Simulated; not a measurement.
# GeNH2 (doublet): one geometry, many settings at twist about Ge1–N2 = 180.0°

Aim: run GeNH2 (doublet) at one geometry under a spread of methods and options, and see what each costs and gives.

Method: the settings change from run to run; program: unnamed code, Gaussian basis.

41 further runs of the same task are left out: 18 for a known fault of the program, 4 for a mislabelled method, 14 that didn't finish, 5 set aside as unsound or not needed.

## 1. The system

The geometry derives from a PBE0/def2-TZVP stationary point (not a proven minimum). One half is turned about the bond named; the halves are rigid. No spin-orbit coupling is included. The filled d shell of Ge may be among the frozen orbitals whatever the setting's name suggests; the logs give the count.

4 atoms, charge 0, spin multiplicity 2.

Atoms are counted from 1 here; the program's logs count them from 0.

Bond lengths: Ge1–N2 1.713 Å, Ge1–H3 1.581 Å, N2–H4 1.013 Å. Angles: N2–Ge1–H3 106.3°, Ge1–N2–H4 127.4°.

## 2. BCCD(T) on ROHF/6-31G*

in.yaml reads:

```yaml
crystal:
  periodic: [false, false, false]
  atoms:
    - {symbol: Ge, position_ang: [0.000000, -0.068699, 0.285021]}
    - {symbol: N, position_ang: [0.000000, 0.181049, -1.409460]}
    - {symbol: H, position_ang: [0.000000, 1.367481, 0.945936]}
    - {symbol: H, position_ang: [0.000000, 1.067612, -1.900431]}
basis:
  gaussian: {orbitals: "6-31G*"}
magnetization: {spin_polarized: false, initial_magnetization: 1}
hamiltonian: {pseudopotentials: {relativity: scalar}}
correlation: {method: bccd_t, electrons: outside_noble_gas}
scf: {lower_state_search: off}
output: {forces: true}
```

Launch:

```sh
$ dft run in.yaml --threads 1 --pin off --events-out ev --progress --plain --max-ram 2393MiB
```

The program printed (excerpt; [...] marks lines left out):

```text
Functional definition: HF
  name "HF"
  cite "Fock, Z. Phys. 61, 126 (1930) doi:10.1007/BF01340294"
  parent pbe
[...]
509 factors; integrals over basis functions are off by at most 7.5e-4 eV
[...]
mean field -58449.81903933 eV, -2147.9912309852 hartree, gradient 3.5e-6 eV, S^2 0.750000; 0 other end points of the search recorded, 0 dependent functions left out
15 core orbitals not correlated: weight in the atoms' cores, before any rotation towards them, 0.998 or more for the frozen orbitals, at most 0.002 for the correlated occupied ones
reference -58449.81903933 eV, -2147.9912309852 hartree; 6, 5 occupied and 33, 34 virtual orbitals, 509 factors
second order -6.79688526 eV of doubles, -0.05803889 eV of singles
cycle   1  -6.90122116 eV  change   -4.4e-2 eV  update   1.2e-1
[...]
cycle  30  -7.34733587 eV  change    1.5e-6 eV  update   5.0e-7
perturbative correction -0.42333346 eV, -0.0155572176 hartree
[...]
Total energy: -58457.58970866 eV, -2148.2767978159 hartree
Relativity: scalar
Atom 0 at     0.000000    -0.068699     0.285021 Å, force    -0.000000    -0.204672    -0.697416 eV/Å
Atom 1 at     0.000000     0.181049    -1.409460 Å, force    -0.000000    -0.329316     0.574431 eV/Å
Atom 2 at     0.000000     1.367481     0.945936 Å, force    -0.000000     0.375143     0.585588 eV/Å
Atom 3 at     0.000000     1.067612    -1.900431 Å, force    -0.000000     0.158844    -0.462602 eV/Å
Dipole moment:     0.000000     0.322827     0.261844 e Å
Checks for a lower state left out: starts, cluster_reference, orbital_swaps, neighbouring_geometries, increment
```

Wall time 7 s (1 thread of Intel Xeon Platinum 8488C, shared host).

From the report: correlation -7.7707 eV; largest double amplitude 0.11.

## 3. CCSD/cc-pVDZ

Changes to in.yaml since step 2:

```diff
@@ -8,7 +8,6 @@
 basis:
-  gaussian: {orbitals: "6-31G*"}
+  gaussian: {orbitals: cc-pVDZ}
 magnetization: {spin_polarized: false, initial_magnetization: 1}
-hamiltonian: {pseudopotentials: {relativity: scalar}}
-correlation: {method: bccd_t, electrons: outside_noble_gas}
+hamiltonian: {xc: {name: PBE}}
+correlation: {method: ccsd, electrons: outside_noble_gas}
 scf: {lower_state_search: off}
-output: {forces: true}
```

The command is unchanged.

The program printed (excerpt; [...] marks lines left out):

```text
Functional definition: PBE
  name "PBE"
  cite "Perdew, Burke & Ernzerhof, Phys. Rev. Lett. 77, 3865 (1996) doi:10.1103/PhysRevLett.77.3865"
  parent pbe
[...]
551 factors; integrals over basis functions are off by at most 1.2e-3 eV
[...]
mean field -58026.81511250 eV, -2132.4461233964 hartree, gradient 3.0e-6 eV, S^2 0.750000; 0 other end points of the search recorded, 0 dependent functions left out
15 core orbitals not correlated: weight in the atoms' cores, before any rotation towards them, 0.996 or more for the frozen orbitals, at most 0.003 for the correlated occupied ones
reference -57981.72192171 eV, -2130.7889792002 hartree; 6, 5 occupied and 30, 31 virtual orbitals, 551 factors
second order -8.19748116 eV of doubles, -0.51374989 eV of singles
cycle   1  -7.80598545 eV  change    6.1e-1 eV  update   1.4e-1
[...]
cycle  15  -8.35041613 eV  change    8.1e-6 eV  update   7.5e-6
WARN: these amplitudes may be one of several solutions (largest doubles amplitude 0.11, level shift 0.85 eV)
Total energy: -57990.07233784 eV, -2131.0958513329 hartree
Checks for a lower state left out: stability, starts, cluster_reference, orbital_swaps, neighbouring_geometries, increment
```

Wall time 1.3 s (1 thread of Intel Xeon Platinum 8488C, shared host).

From the report: correlation -8.3504 eV; T1 0.024; largest double amplitude 0.11. The orbitals are Kohn-Sham ones, so correlation energy and T1 don't compare with those on Hartree-Fock orbitals. The report flags that the cluster equations may have other roots.

## 4. CCSD(T) on ROHF/cc-pVDZ

Changes to in.yaml since step 3:

```diff
@@ -10,4 +10,3 @@
 magnetization: {spin_polarized: false, initial_magnetization: 1}
-hamiltonian: {xc: {name: PBE}}
-correlation: {method: ccsd, electrons: outside_noble_gas}
-scf: {lower_state_search: off}
+correlation: {method: ccsd_t, electrons: outside_noble_gas}
+scf: {lower_state_search: full}
```

Launched as before.

The program printed (excerpt; [...] marks lines left out):

```text
Functional definition: HF
  name "HF"
  cite "Fock, Z. Phys. 61, 126 (1930) doi:10.1007/BF01340294"
  parent pbe
[...]
551 factors; integrals over basis functions are off by at most 1.2e-3 eV
[...]
mean field -57983.27318729 eV, -2130.8459871588 hartree, gradient 1.9e-6 eV, S^2 0.750000; 18 other end points of the search recorded, 0 dependent functions left out
[...]
determinant -57983.27318729 eV, -2130.8459871588 hartree, with singles and doubles -57990.22151494 eV, -2131.1013334903 hartree
determinant -57983.09770091 eV, -2130.8395381534 hartree, with singles and doubles -57989.73255759 eV, -2131.0833646389 hartree
determinant -57982.78064613 eV, -2130.8278866049 hartree, with singles and doubles -57990.41180653 eV, -2131.1083265769 hartree
determinant -57982.45526269 eV, -2130.8159289841 hartree, with singles and doubles -57990.41468406 eV, -2131.1084323243 hartree
[...]
determinant -57982.78064613 eV, -2130.8278866049 hartree, with singles and doubles -57990.47254851 eV, -2131.1105588036 hartree
determinant -57982.45526269 eV, -2130.8159289841 hartree, with singles and doubles -57990.41531788 eV, -2131.1084556170 hartree
[...]
unrestricted determinant -57983.41215227 eV, -2130.8510940276 hartree, S^2 0.7817
15 core orbitals not correlated: weight in the atoms' cores, before any rotation towards them, 0.997 or more for the frozen orbitals, at most 0.003 for the correlated occupied ones
reference -57982.45526269 eV, -2130.8159289841 hartree; 6, 5 occupied and 30, 31 virtual orbitals, 551 factors
second order -7.55509075 eV of doubles, -0.13717918 eV of singles
cycle   1  -7.48195475 eV  change   -1.7e-1 eV  update   1.1e-1
[...]
cycle  16  -7.96005537 eV  change    2.5e-6 eV  update   5.7e-6
perturbative correction -0.41128543 eV, -0.0151144609 hartree
WARN: these amplitudes may be one of several solutions (largest doubles amplitude 0.11, level shift 1.47 eV)
Total energy: -57990.82660349 eV, -2131.1235700843 hartree
```

Run time: 15 s. Hardware: 1 thread of Intel Xeon Platinum 8488C, shared host.

From the report: correlation -8.3713 eV; T1 0.036; largest double amplitude 0.11. The report flags that the cluster equations may have other roots.

## 5. NEVPT2(3,4)/cc-pVDZ

Changes to in.yaml since step 4:

```diff
@@ -10,3 +10,3 @@
 magnetization: {spin_polarized: false, initial_magnetization: 1}
-correlation: {method: ccsd_t, electrons: outside_noble_gas}
-scf: {lower_state_search: full}
+correlation: {method: sc_nevpt2, electrons: outside_noble_gas, active_space: {window: {electrons: 3, orbitals: 4}, states: [{multiplicity: 2, weights: [1, 1]}]}}
+output: {forces: true}
```

Same command.

The program printed (excerpt; [...] marks lines left out):

```text
Functional definition: HF
  name "HF"
  cite "Fock, Z. Phys. 61, 126 (1930) doi:10.1007/BF01340294"
  parent pbe
[...]
998 factors; integrals over basis functions are off by at most 1.7e-7 eV
[...]
mean field -57983.27340376 eV, -2130.8459951139 hartree, gradient 2.0e-6 eV, S^2 0.750000; 12 other end points of the search recorded, 0 dependent functions left out
reference -57983.27340376 eV, -2130.8459951139 hartree; 21, 20 occupied and 30, 31 virtual orbitals, 998 factors
state -57983.93431963 eV, -2130.8702833241 hartree
state -57983.63863358 eV, -2130.8594170624 hartree
state -57983.93431963 eV, -2130.8702833241 hartree; corrected -57989.13377801 eV, -2131.0613598954 hartree
state -57983.63863358 eV, -2130.8594170624 hartree; corrected -57988.72333426 eV, -2131.0462763655 hartree
state -57983.78788801 eV, -2130.8649020612 hartree
state -57983.45533886 eV, -2130.8526811054 hartree
state -57983.78788801 eV, -2130.8649020612 hartree; corrected -57989.69116923 eV, -2131.0818436449 hartree
state -57983.45533886 eV, -2130.8526811054 hartree; corrected -57989.00167286 eV, -2131.0565051206 hartree
state -57983.78788801 eV, -2130.8649020612 hartree; corrected -57989.69116923 eV, -2131.0818436449 hartree
state -57983.45533886 eV, -2130.8526811054 hartree; corrected -57989.00167286 eV, -2131.0565051206 hartree
[...]
WARN: the results are in doubt because another end's mean lies 0.165 eV lower, and its corrected mean 0.418 eV higher
Total energy: -57989.34642105 eV, -2131.0691743827 hartree
Atom 0 at     0.000000    -0.068699     0.285021 Å, force     0.000000     0.220436     2.215986 eV/Å
Atom 1 at     0.000000     0.181049    -1.409460 Å, force    -0.000000    -0.961504    -2.795435 eV/Å
Atom 2 at     0.000000     1.367481     0.945936 Å, force    -0.000000     0.035348     0.500277 eV/Å
Atom 3 at     0.000000     1.067612    -1.900431 Å, force     0.000000     0.705720     0.079172 eV/Å
Dipole moment:    -0.000000     0.213667     0.141750 e Å
In doubt: another end's mean lies 0.165 eV lower, and its corrected mean 0.418 eV higher
```

Run time: 12 s. Hardware: 1 thread of Intel Xeon Platinum 8488C, shared host.

From the report: 12 determinants; active occupations (of the averaged states) 1.46, 1.35, 0.18, 0.01. The program marks this result as in doubt; its last lines say why.

## 6. CCSD on UHF/def2-mTZVP

in.yaml reads:

```yaml
crystal:
  periodic: [false, false, false]
  atoms:
    - {symbol: Ge, position_ang: [0.000000, -0.068699, 0.285021]}
    - {symbol: N, position_ang: [0.000000, 0.181049, -1.409460]}
    - {symbol: H, position_ang: [0.000000, 1.367481, 0.945936]}
    - {symbol: H, position_ang: [0.000000, 1.067612, -1.900431]}
basis:
  gaussian: {orbitals: def2-mTZVP}
magnetization: {spin_polarized: true, initial_magnetization: 1}
correlation: {method: ccsd, electrons: outside_noble_gas}
```

Same command.

The program printed (excerpt; [...] marks lines left out):

```text
Functional definition: HF
  name "HF"
  cite "Fock, Z. Phys. 61, 126 (1930) doi:10.1007/BF01340294"
  parent pbe
[...]
567 factors; integrals over basis functions are off by at most 1.1e-3 eV
[...]
mean field -57984.56825465 eV, -2130.8935800062 hartree, gradient 5.9e-6 eV, S^2 0.782642; 22 other end points of the search recorded, 0 dependent functions left out
determinant -57984.56825465 eV, -2130.8935800062 hartree, with singles and doubles -57991.35323426 eV, -2131.1429234079 hartree
determinant -57984.56415222 eV, -2130.8934292447 hartree, with singles and doubles -57991.54068216 eV, -2131.1498119912 hartree
determinant -57984.37431054 eV, -2130.8864526919 hartree, with singles and doubles -57990.84503202 eV, -2131.1242473203 hartree
determinant -57984.14452182 eV, -2130.8780081121 hartree, with singles and doubles -57991.56560958 eV, -2131.1507280569 hartree
[...]
determinant -57984.14452182 eV, -2130.8780081121 hartree, with singles and doubles -57991.61453843 eV, -2131.1525261592 hartree
determinant -57984.08732929 eV, -2130.8759063253 hartree, with singles and doubles -57991.63269287 eV, -2131.1531933226 hartree
determinant -57983.96693435 eV, -2130.8714818930 hartree, with singles and doubles -57991.58211455 eV, -2131.1513346036 hartree
15 core orbitals not correlated: weight in the atoms' cores, before any rotation towards them, 0.997 or more for the frozen orbitals, at most 0.003 for the correlated occupied ones
reference -57984.08732929 eV, -2130.8759063253 hartree; 6, 5 occupied and 40, 41 virtual orbitals, 567 factors
second order -7.02590293 eV of doubles, -0.00000000 eV of singles
cycle   1  -7.54536494 eV  change   -1.4e-6 eV  update   1.8e-6
WARN: the results are in doubt because among natural orbitals full CI differs from the method by -0.089 eV
Total energy: -57991.63269423 eV, -2131.1531933726 hartree
In doubt: among natural orbitals full CI differs from the method by -0.089 eV
```

Wall time 26 s (1 thread of Intel Xeon Platinum 8488C, shared host).

From the report: ⟨S²⟩ of the determinant 0.803 (pure doublet: 0.75); correlation -7.5454 eV; T1 0.073; largest double amplitude 0.14. Mind the lines of doubt at the end of the log.

(Continued in part 2 of 2.)
